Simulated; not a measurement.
**AlGaN2: a line through an energy map**

One line of a two-coordinate grid on AlGaN2 (P-4m2, No. 115; 12 atoms in the cell): opening across the cut is varied, at slide along a1 + 0 a2 (3.115 Å) = 0.500.

Computed with an electronic-structure code (DFT LDA, scalar-relativistic, plane waves, PAW, unless a step's input says otherwise).

### 1 The system as given

Symmetry: P-4m2, No. 115, tetragonal system. The conventional cell has a = 3.115 Å, b = 3.115 Å, c = 4.384 Å, α = 90.00°, β = 90.00°, γ = 90.00°. Al (site symmetry -4m2) is surrounded by 4 N at 1.88 Å. Around Ga (site symmetry -4m2) lie 4 N at 1.93 Å. N (site symmetry 2mm) has 2 Al at 1.88 Å and 2 Ga at 1.93 Å as nearest neighbours.

Structure file:

```cif
data_structure
_symmetry_space_group_name_H-M 'P 1'
_symmetry_Int_Tables_number 1
_cell_length_a 3.1152
_cell_length_b 3.1152
_cell_length_c 4.3839
_cell_angle_alpha 90.000
_cell_angle_beta 90.000
_cell_angle_gamma 90.000
_cell_volume 42.54
loop_
_atom_site_label
_atom_site_type_symbol
_atom_site_fract_x
_atom_site_fract_y
_atom_site_fract_z
_atom_site_occupancy
Al1 Al 0.50000 0.50000 0.50000 1
Ga1 Ga 0.00000 0.00000 0.00000 1
N1 N 0.50000 0.00000 0.74007 1
N2 N 0.00000 0.50000 0.25993 1
```

It goes back to an entry of the Materials Project, which need not be the stable form.

This cell was relaxed beforehand with the same method: volume 10.64 Å³/atom, gap on the mesh 3.06 eV.

### 2 Plan of the line

Rigid slide and opening across a plane, one cut a cell; the plane is (0 0 1) of the conventional cell, and the faces at the cut hold Ga and N.

- slide along a1 + 0 a2 (3.115 Å): 8 values from 0.000 to 0.875, periodic
- opening across the cut: 6 values from −0.25 to 2.80 Å

Nothing else is relaxed (rigid halves). Energies count from the perfect crystal. Points are written as (first, second).

### 3 The run at (0.500, −0.25 Å)

Input file input.yaml:

```yaml
crystal:
  lattice:
    - [-3.1152128948, 0.0, 0.0]
    - [0.0, -3.1152128948, 0.0]
    - [-1.5576064474, 0.0, 12.9018168298]
  atoms:
    - { symbol: Al, position: [0.4371214216, 0.5, 0.1257571569] }
    - { symbol: Al, position: [0.2672252356, 0.5, 0.4655495288] }
    - { symbol: Al, position: [0.0973290496, 0.5, 0.8053419008] }
    - { symbol: Ga, position: [0.8521733286, 0.0, 0.2956533428] }
    - { symbol: Ga, position: [0.6822771426, 0.0, 0.6354457148] }
    - { symbol: Ga, position: [0.5123809566, 0.0, 0.9752380868] }
    - { symbol: "N", position: [0.3963337921, 0.0, 0.2073324158] }
    - { symbol: "N", position: [0.2264376061, 0.0, 0.5471247878] }
    - { symbol: "N", position: [0.0565414201, 0.0, 0.8869171598] }
    - { symbol: "N", position: [-0.022090949, 0.5, 0.0441818979] }
    - { symbol: "N", position: [-0.1919871349, 0.5, 0.3839742699] }
    - { symbol: "N", position: [-0.3618833209, 0.5, 0.7237666418] }
basis:
  ecutwfc: 520.0
kpoints:
  mp_grid: { grid: [7, 7, 2] }
hamiltonian:
  xc: lda
  pseudopotentials: { kind: paw, paw: { folder: soft_1 } }
scf:
  occupations: { method: gaussian, width: 0.05 }
output:
  forces: true
  stress: true
  eigenvalues: true
  write_density: true
  write_potential: true
  elf: true
  volumetric_format: npy
```

On the command line:

```
dft run input.yaml --threads 2 --pin off --max-ram 4096MiB --backend cpu --events-out ev --progress --plain --runs-dir out
```

Log:

```text
Warning: <dir> the record states the generating functional pbe (its physics header spells it `PBE`), which answers neither for hamiltonian.xc's functional nor for the lda family's — results may be inconsistent (PPs are generated against a specific XC)
Warning: <dir> the record states the generating functional pbe (its physics header spells it `PBE`), which answers neither for hamiltonian.xc's functional nor for the lda family's — results may be inconsistent (PPs are generated against a specific XC)
Warning: <dir> the record states the generating functional pbe (its physics header spells it `PBE`), which answers neither for hamiltonian.xc's functional nor for the lda family's — results may be inconsistent (PPs are generated against a specific XC)
Warning: crystal.symmetry: narrowed to the stabiliser of the k-point mesh — unitary ops 4 → 2; excluded 2 operations that carry a point of the 7×7×2 mesh (shift [0, 0, 0]) off the mesh (the run samples exactly the mesh kpoints.mp_grid names, as under crystal.symmetry.detect: false, and its converged state has the mesh's symmetry, not the crystal's; ε∞, the Born charges and the force constants of a linear response (`dielectric:` by the response, `phonons.method: dfpt`) are averaged over those of the crystal's operations that the state keeps within a tolerance, where `mesh_tensors`, `unaveraged_element` or `gamma_mean_max_change_ev_ang2` stands beside them; a row that `dielectric.field_direction` solves alone is averaged likewise, with nothing beside; a Γ-centred mesh of equal divisions is mapped onto itself by every operation and keeps the whole group, as does a half-shifted one under kpoints.further_shifts: images)
Warning: RAYON_NUM_THREADS=2 ignored (pool sized by the plan → 2); use --threads N
Engine: dft, aarch64-unknown-linux-gnu
Pseudopotentials: kind: paw
Pseudopotential: Al, paw, valence charge 3, recommended cutoff 420 eV (normal), <dir>
Pseudopotential: Ga, paw, valence charge 13, recommended cutoff 420 eV (normal), <dir>
Pseudopotential: N, paw, valence charge 5, recommended cutoff 420 eV (normal), <dir>
Functional definition: SPW92
  exchange = slater_x
  correlation = pw_c
Crystal: 12 atoms, lattice volume = 125.206 Å³
Basis set: ecut = 520 eV, 3345 PW (Γ)
Bands: 51, of which v1, the nominal top of the filled ones, is band 39 counted from 1 (38 counted from 0)
Symmetry: 2 space group operations
k-points: 32 of 98 (time reversal used)
Non-local potential: Al, projectors of the file, l = 0: 2, l = 1: 2, l = 2: 1
Non-local potential: Ga, projectors of the file, l = 0: 2, l = 1: 2, l = 2: 3, l = 3: 1
Non-local potential: N, projectors of the file, l = 0: 2, l = 1: 2, l = 2: 1
PAW form: soft (Blöchl's): semilocal exchange-correlation on the pseudo side does not see the compensation charge
PAW frozen core: Al, regenerated for the run's functional, and the local potential with it (the file was generated under x = pbe(κ = 0.804, μ = 0.2195149727645171), c = pbe(β = 0.06672455060314922))
PAW frozen core: Ga, regenerated for the run's functional, and the local potential with it (the file was generated under x = pbe(κ = 0.804, μ = 0.2195149727645171), c = pbe(β = 0.06672455060314922))
PAW frozen core: N, regenerated for the run's functional, and the local potential with it (the file was generated under x = pbe(κ = 0.804, μ = 0.2195149727645171), c = pbe(β = 0.06672455060314922))
PAW one-centre angular grid: Al, 110 points (default); XC on 64 Gauss nodes
PAW one-centre angular grid: Ga, 590 points (default); XC on 64 Gauss nodes
PAW one-centre angular grid: N, 110 points (default); XC on 64 Gauss nodes
Initial density: superposition of atomic densities (chi_scale 0.1, normalization cell, long waves kept (reshape's long-wave potential 0.16 eV rms))
Initial wavefunctions: pseudopotential atomic-orbital guess
Functional: x = slater, c = lda
SCF iter   1: F=—  HF=-14917.814098 eV  |F-HF|=—  |Δ(HF+E_count)|=         —  Δρ=1.22e-1  dr2=1.81e1  ethr=3.10e-3  ⟨swp⟩=6.3  Hψ=6206  notcnv=0  defer=64
preconditioner: auto → Resta (q_TF=auto, 2.521 Å⁻¹)  ε∞=4.2  [insulator: Δε(μ)=1.098 eV  Ē_g=16.321 eV  σ=0.050 eV  W_gap=1.00  n_scr=36 (ndim 8)  ℏωp=29.3 eV  f_vac=0.000  D(μ)=0.00/eV (n_scr^D=0)  ε∞_Penn≈4.2]
SCF iter   2: F=—  HF=-14913.073102 eV  |F-HF|=—  |Δ(HF+E_count)|=    4.74e0  Δρ=5.23e-2  dr2=3.17e0  ethr=3.10e-3  ⟨swp⟩=3.0  Hψ=3460  notcnv=0  defer=172
SCF iter   3: F=—  HF=-14912.016041 eV  |F-HF|=—  |Δ(HF+E_count)|=    1.06e0  Δρ=1.32e-2  dr2=1.52e-1  ethr=3.10e-3  ⟨swp⟩=2.1  Hψ=2265  notcnv=0  defer=172
SCF iter   4: F=—  HF=-14911.979298 eV  |F-HF|=—  |Δ(HF+E_count)|=   3.67e-2  Δρ=5.22e-3  dr2=2.02e-2  ethr=1.95e-4  ⟨swp⟩=2.3  Hψ=3280  notcnv=0  defer=177
SCF iter   5: F=—  HF=-14911.962942 eV  |F-HF|=—  |Δ(HF+E_count)|=   1.64e-2  Δρ=1.49e-3  dr2=2.24e-3  ethr=2.59e-5  ⟨swp⟩=2.0  Hψ=2899  notcnv=0  defer=177
SCF iter   6: F=—  HF=-14911.963166 eV  |F-HF|=—  |Δ(HF+E_count)|=   2.24e-4  Δρ=1.98e-4  dr2=5.19e-5  ethr=2.87e-6  ⟨swp⟩=2.2  Hψ=2481  notcnv=0  defer=177
SCF iter   7: F=—  HF=-14911.963165 eV  |F-HF|=—  |Δ(HF+E_count)|=   1.28e-6  Δρ=6.90e-5  dr2=7.13e-6  ethr=6.65e-8  ⟨swp⟩=2.0  Hψ=2714  notcnv=0  defer=177
SCF iter   8: F=—  HF=-14911.963165 eV  |F-HF|=—  |Δ(HF+E_count)|=   4.14e-7  Δρ=4.19e-5  dr2=2.06e-6  ethr=9.15e-9  ⟨swp⟩=2.0  Hψ=2703  notcnv=0  defer=177
SCF iter   9: F=—  HF=-14911.963164 eV  |F-HF|=—  |Δ(HF+E_count)|=   1.56e-6  Δρ=9.94e-6  dr2=2.45e-7  ethr=2.64e-9  ⟨swp⟩=2.0  Hψ=2679  notcnv=0  defer=177
SCF iter  10: F=-14911.963164 eV  HF=-14911.963164 eV  |F-HF|=1.34e-8  |Δ(HF+E_count)|=   6.53e-8  Δρ=3.23e-6  dr2=2.62e-8  ethr=1.28e-10  ⟨swp⟩=16.9  Hψ=11618  notcnv=0
SCF 1 converged in 10 iterations: F = -14911.963164 eV  dr2 = 2.62e-8
SCF converged after 10 iterations
Free energy (F): -14911.963164 eV
Harris-Foulkes:  -14911.963164 eV  (|F-HF|=1.34e-8)
Internal energy: -14911.962755 eV  (E = F + TS)
E sigma→0 (E₀):  -14911.962959 eV
Entropy (-TS):   -0.000408 eV (-0.034 meV/atom)
Fermi energy:    9.321888 eV
--- Per-component energies (eV) ---
  E_band       = 16.140160
  E_kinetic    = 1194.783904
  E_local      = -5586.244265  (includes V_loc(G=0)·N_el)
  E_nonlocal   = -13.565106
  E_hartree    = 3265.471906
  E_xc         = -659.646951
  E_vxc        = -714.405014  (∫ρ·V_xc dr)
  E_paw        = -7811.234975  (= ΣΔE_a)
  E_vpaw       = -1395.371375  (= ΣTr[D̂ρ^β])
  E_aug_tail   = -0.000187  (compensation charges beyond the density's cutoff)
  E_ewald      = -5307.359939
  E_core_change = 5.832858  (= ΣΔE_core)
  E_smearing   = -0.000408  (= −TS)
  E_closure    = -0.000000  (closes the sum)
  Σ components = -14911.963164   (vs F -14911.963164, Δ=0.00e0)
--- Forces (eV/Å), atoms counted from 1 ---
  atom   1  Al    -0.00000339     0.00000000     2.53126000
  atom   2  Al     0.00000516     0.00000000     0.10496827
  atom   3  Al     0.00000245     0.00000000    -0.30904501
  atom   4  Ga     0.00001287     0.00000000    -0.06977161
  atom   5  Ga     0.00000704     0.00000000     0.15243260
  atom   6  Ga    -0.00000733     0.00000000    -1.84432503
  atom   7  N     -0.00000829     0.00000000     0.14189032
  atom   8  N     -0.00001336     0.00000000    -0.11579669
  atom   9  N     -0.00002463     0.00000000    -2.14889456
  atom  10  N      0.00002862     0.00000000     1.73292833
  atom  11  N     -0.00000472     0.00000000    -0.08979591
  atom  12  N     -0.00000049     0.00000000    -0.08585519
  max |Σ_I F_I| component: 6.07e-6 eV/Å
--- Stress (GPa, compression-positive) ---
      -12.178280       0.000000       0.000019
        0.000000       5.788927       0.000000
        0.000019       0.000000      12.122470
  P = ⅓ Tr σ = 1.9110 GPa (19.110 kbar)
--- Band table (eV; the first three rows and the last of 32) ---
  k-point 0: bands = ["-6.9999", "-6.5197", "-6.3337", "-5.7378", "-5.6349", "-5.4846", "-5.4127", "-5.3102", "-5.1735", "-5.1605", "-4.5018", "-4.4942", "-4.4436", "-4.3400", "-4.3379", "-4.3038", "-4.2766", "-4.1144", "-4.0632", "-3.7194", "-2.9161", "3.1696", "4.0944", "4.4826", "5.9235", "6.2772", "6.4387", "6.5748", "6.7759", "6.7848", "6.9859", "7.3640", "7.6968", "8.0634", "8.2781", "8.4414", "8.5930", "8.8290", "9.0112", "9.8949", "12.1529", "12.6886", "13.2291", "13.3240", "13.7902", "16.3810", "16.7804", "17.5512", "17.9373", "18.9327", "19.4839"]
  k-point 1: bands = ["-6.9494", "-6.7116", "-6.0729", "-5.8596", "-5.6234", "-5.4830", "-5.4127", "-5.3102", "-5.1728", "-5.1605", "-4.5018", "-4.4942", "-4.4350", "-4.3400", "-4.3379", "-4.3088", "-4.2766", "-4.2587", "-4.1144", "-3.3149", "-3.1461", "3.3860", "3.6534", "4.7846", "5.9095", "6.3589", "6.3625", "6.4763", "6.5433", "6.8149", "7.1004", "7.6404", "7.7792", "8.0094", "8.0851", "8.5339", "8.5842", "8.7172", "8.9416", "10.0677", "12.1705", "12.4761", "12.8489", "13.7385", "14.0319", "16.3764", "16.6468", "17.4266", "17.9674", "18.9924", "19.4699"]
  k-point 2: bands = ["-6.8169", "-6.3830", "-6.2049", "-5.7066", "-5.6167", "-5.4705", "-5.4147", "-5.3069", "-5.1768", "-5.1264", "-4.4980", "-4.4925", "-4.4111", "-4.3427", "-4.3362", "-4.2921", "-4.2566", "-4.1299", "-3.9387", "-3.5743", "-2.8609", "3.3355", "3.7133", "4.0957", "5.3976", "5.6901", "5.8965", "6.0938", "6.5967", "6.6368", "6.8856", "7.1066", "7.5931", "7.7672", "8.2442", "8.4216", "8.5466", "8.5706", "8.9191", "10.5942", "12.7795", "13.3433", "13.7407", "13.9740", "14.1211", "16.8894", "17.1234", "17.4482", "18.1287", "18.6397", "19.3878"]
  k-point 31: bands = ["-5.9454", "-5.6784", "-5.5405", "-5.5025", "-5.4871", "-5.3566", "-5.3491", "-5.3090", "-5.0961", "-4.4902", "-4.3496", "-4.3279", "-4.3159", "-4.1863", "-4.1585", "-3.3647", "-2.9983", "-2.8476", "-2.8063", "-2.7364", "-2.6195", "2.3986", "2.7813", "3.0721", "3.6418", "3.9077", "3.9838", "4.4089", "4.8400", "5.0338", "5.4084", "5.6499", "5.8178", "6.1125", "6.2521", "6.2970", "6.3816", "8.1592", "8.4155", "9.4011", "11.8639", "12.9819", "13.0480", "14.2984", "14.3464", "15.8290", "16.8737", "17.7001", "18.0057", "18.5930", "18.8343"]
```

It took 39 s on 2 threads of Arm Neoverse N1, shared host; peak memory 0.5 GiB.

The maps below are laid out on this run's own conventional cell (a, b, c = 3.115, 3.115, 25.804 Å).

Density in a lattice plane of the grid's cell (edges 3.12 and 25.80 Å, at 0.000 of the third edge), which holds Al and Ga and N.

Values in e/Å³, 12 rows by 6 columns:
```
 1.22  0.82  0.29  0.07  0.29  0.82
 0.10  0.09  0.07  0.06  0.07  0.09
 1.65  0.99  0.34  0.09  0.34  0.99
 0.09  0.08  0.07  0.07  0.07  0.08
 2.18  1.19  0.38  0.11  0.38  1.19
17.25  2.27  0.27  0.15  0.27  2.27
 0.06  0.07  0.10  0.13  0.10  0.07
 9.35  1.61  0.75  0.97  0.75  1.61
 0.07  0.07  0.09  0.11  0.09  0.07
 4.84  1.17  0.89  1.31  0.89  1.17
 0.08  0.08  0.09  0.11  0.09  0.08
 0.13  0.22  0.81  1.81  0.81  0.22
```
Columns run along the first of these edges and rows up along the second, over one cell in 6 and 12 even steps from the bottom left corner. Atoms in the plane (fractional): Al at (0.50, 0.56), Al at (0.50, 0.73), Al at (0.50, 0.90), Ga at (0.00, 0.15), Ga at (0.00, 0.32), Ga at (0.00, 0.49), N at (0.00, 0.60), N at (0.00, 0.77), N at (0.00, 0.94), N at (0.50, 0.02), N at (0.50, 0.19), N at (0.50, 0.36).

ELF in the same plane.

Ten even steps from ' ' (0.00) to '@' (0.88):
```
..%%**..**%%
##**  --  **
      ..    
%%##--  --##
@@@@##  ##@@
    ......  
==::      ::
  %%%%..%%%%
----      --
  ..::..::..
::::..  ..::
  ..++%%++..
::==@@==@@==
  ::......::
    ..::..  
..++%%::%%++
    --++--  
....      ..
  --%%@@%%--
  ::%%@@%%::
```
Columns run along the first of these edges and rows up along the second, over one cell in 6 and 20 even steps from the bottom left corner. Atoms in the plane (fractional): Al at (0.50, 0.56), Al at (0.50, 0.73), Al at (0.50, 0.90), Ga at (0.00, 0.15), Ga at (0.00, 0.32), Ga at (0.00, 0.49), N at (0.00, 0.60), N at (0.00, 0.77), N at (0.00, 0.94), N at (0.50, 0.02), N at (0.50, 0.19), N at (0.50, 0.36).

Both are smooth fields of the valence electrons: close to the nuclei they are not physical.

Outside the cores ELF peaks at 0.90 on the N–Al line, 0.8 Å from N; 0.85 beside N, off the lines to its neighbours, 0.8 Å from N; 0.84 on the N–Ga line, 0.6 Å from N.

That is 386 meV/Å² from the zero.

### 4 Grid point (0.500, 0.00 Å)

Input file input.yaml:

```yaml
crystal:
  lattice:
    - [-3.1152128948, 0.0, 0.0]
    - [0.0, -3.1152128948, 0.0]
    - [-1.5576064474, 0.0, 13.1518168298]
  atoms:
    - { symbol: Al, position: [0.4383166667, 0.5, 0.1233666667] }
    - { symbol: Al, position: [0.27165, 0.5, 0.4567] }
    - { symbol: Al, position: [0.1049833333, 0.5, 0.7900333333] }
    - { symbol: Ga, position: [0.8549833333, 0.0, 0.2900333333] }
    - { symbol: Ga, position: [0.6883166667, 0.0, 0.6233666667] }
    - { symbol: Ga, position: [0.52165, 0.0, 0.9567] }
    - { symbol: "N", position: [0.3983043603, 0.0, 0.2033912794] }
    - { symbol: "N", position: [0.2316376936, 0.0, 0.5367246128] }
    - { symbol: "N", position: [0.064971027, 0.0, 0.8700579461] }
    - { symbol: "N", position: [-0.021671027, 0.5, 0.0433420539] }
    - { symbol: "N", position: [-0.1883376936, 0.5, 0.3766753872] }
    - { symbol: "N", position: [-0.3550043603, 0.5, 0.7100087206] }
basis:
  ecutwfc: 520.0
kpoints:
  mp_grid: { grid: [7, 7, 2] }
hamiltonian:
  xc: lda
  pseudopotentials: { kind: paw, paw: { folder: soft_1 } }
scf:
  occupations: { method: gaussian, width: 0.05 }
output:
  forces: true
  stress: true
  eigenvalues: true
```

On the command line:

```
dft run input.yaml --threads 2 --pin off --max-ram 4096MiB --backend cpu --events-out ev --progress --plain --runs-dir out
```

Log (excerpt; [...] marks lines left out):

```text
[...]
SCF converged after 10 iterations
Free energy (F): -14912.619994 eV
[...]
E sigma→0 (E₀):  -14912.619198 eV
Entropy (-TS):   -0.001591 eV (-0.133 meV/atom)
Fermi energy:    9.355671 eV
[...]
--- Forces (eV/Å), atoms counted from 1 ---
  atom   1  Al    -0.00000560     0.00000000     1.09937371
  atom   2  Al     0.00000020     0.00000000    -0.14345035
  atom   3  Al    -0.00000152     0.00000000    -0.41853136
  atom   4  Ga     0.00000459     0.00000000    -0.20546371
  atom   5  Ga     0.00000507     0.00000000    -0.08466366
  atom   6  Ga    -0.00001004     0.00000000     0.36738929
  atom   7  N     -0.00000111     0.00000000     0.28360865
  atom   8  N     -0.00001265     0.00000000     0.12571128
[...]
--- Stress (GPa, compression-positive) ---
      -11.591201       0.000000       0.000068
        0.000000       1.750719       0.000000
        0.000068       0.000000       5.591168
  P = ⅓ Tr σ = -1.4164 GPa (-14.164 kbar)
--- Band table (eV; the first three rows and the last of 32) ---
[...]
```

It took 30 s on 2 threads of Arm Neoverse N1, shared host; peak memory 0.49 GiB.

On the map this point reads 318 meV/Å².

### 5 Grid point (0.500, 0.35 Å)

Input file input.yaml:

```yaml
crystal:
  lattice:
    - [-3.1152128948, 0.0, 0.0]
    - [0.0, -3.1152128948, 0.0]
    - [-1.5576064474, 0.0, 13.5018168298]
  atoms:
    - { symbol: Al, position: [0.439915649, 0.5, 0.120168702] }
    - { symbol: Al, position: [0.2775693886, 0.5, 0.4448612229] }
    - { symbol: Al, position: [0.1152231281, 0.5, 0.7695537438] }
    - { symbol: Ga, position: [0.8587425188, 0.0, 0.2825149624] }
    - { symbol: Ga, position: [0.6963962583, 0.0, 0.6072074833] }
    - { symbol: Ga, position: [0.5340499979, 0.0, 0.9319000042] }
    - { symbol: "N", position: [0.4009405591, 0.0, 0.1981188817] }
    - { symbol: "N", position: [0.2385942987, 0.0, 0.5228114027] }
    - { symbol: "N", position: [0.0762480382, 0.0, 0.8475039236] }
    - { symbol: "N", position: [-0.0211092611, 0.5, 0.0422185222] }
    - { symbol: "N", position: [-0.1834555216, 0.5, 0.3669110431] }
    - { symbol: "N", position: [-0.345801782, 0.5, 0.691603564] }
basis:
  ecutwfc: 520.0
kpoints:
  mp_grid: { grid: [7, 7, 2] }
hamiltonian:
  xc: lda
  pseudopotentials: { kind: paw, paw: { folder: soft_1 } }
scf:
  occupations: { method: gaussian, width: 0.05 }
output:
  forces: true
  stress: true
  eigenvalues: true
```

On the command line:

```
dft run input.yaml --threads 2 --pin off --max-ram 4096MiB --backend cpu --events-out ev --progress --plain --runs-dir out
```

Log (excerpt; [...] marks lines left out):

```text
Warning: <dir> the record states the generating functional pbe (its physics header spells it `PBE`), which answers neither for hamiltonian.xc's functional nor for the lda family's — results may be inconsistent (PPs are generated against a specific XC)
[...]
Warning: crystal.symmetry: narrowed to the stabiliser of the k-point mesh — unitary ops 4 → 2; excluded 2 operations that carry a point of the 7×7×2 mesh (shift [0, 0, 0]) off the mesh (the run samples exactly the mesh kpoints.mp_grid names, as under crystal.symmetry.detect: false, and [...]
Warning: RAYON_NUM_THREADS=2 ignored (pool sized by the plan → 2); use --threads N
[...]
[... 5 set-up lines as earlier in the session ...]
[...]
Crystal: 12 atoms, lattice volume = 131.029 Å³
Basis set: ecut = 520 eV, 3501 PW (Γ)
Bands: 51, of which v1, the nominal top of the filled ones, is band 39 counted from 1 (38 counted from 0)
[... 1 set-up line as earlier in the session ...]
k-points: 32 of 98 (time reversal used)
[...]
SCF iter   1: F=—  HF=-14918.384095 eV  |F-HF|=—  |Δ(HF+E_count)|=         —  Δρ=1.19e-1  dr2=1.88e1  ethr=3.10e-3  ⟨swp⟩=6.3  Hψ=6230  notcnv=0  defer=60
[...]
SCF iter  11: F=-14912.454047 eV  HF=-14912.454047 eV  |F-HF|=9.48e-9  |Δ(HF+E_count)|=   1.72e-8  Δρ=3.47e-6  dr2=2.25e-8  ethr=1.28e-10  ⟨swp⟩=13.6  Hψ=8072  notcnv=0
[...]
SCF converged after 11 iterations
Free energy (F): -14912.454047 eV
[...]
E sigma→0 (E₀):  -14912.452823 eV
Entropy (-TS):   -0.002447 eV (-0.204 meV/atom)
Fermi energy:    9.581868 eV
[...]
--- Forces (eV/Å), atoms counted from 1 ---
  atom   1  Al     0.00001652     0.00000000    -0.39129270
  atom   2  Al     0.00000815     0.00000000    -0.42297390
  atom   3  Al     0.00000710     0.00000000    -0.54864213
  atom   4  Ga    -0.00000812     0.00000000    -0.36756005
  atom   5  Ga     0.00001157     0.00000000    -0.34858526
  atom   6  Ga    -0.00001069     0.00000000     2.43761799
  atom   7  N      0.00004182     0.00000000     0.53029902
  atom   8  N     -0.00000139     0.00000000     0.39119823
[...]
--- Stress (GPa, compression-positive) ---
       -8.882751       0.000000      -0.000024
        0.000000       0.064186       0.000000
       -0.000024       0.000000      -1.653984
  P = ⅓ Tr σ = -3.4908 GPa (-34.908 kbar)
--- Band table (eV; the first three rows and the last of 32) ---
[...]
```

Wall time 34 s (2 threads of Arm Neoverse N1, shared host); peak memory 0.5 GiB.

That is 335 meV/Å² from the zero.

(Part 1 of 2 ends here.)
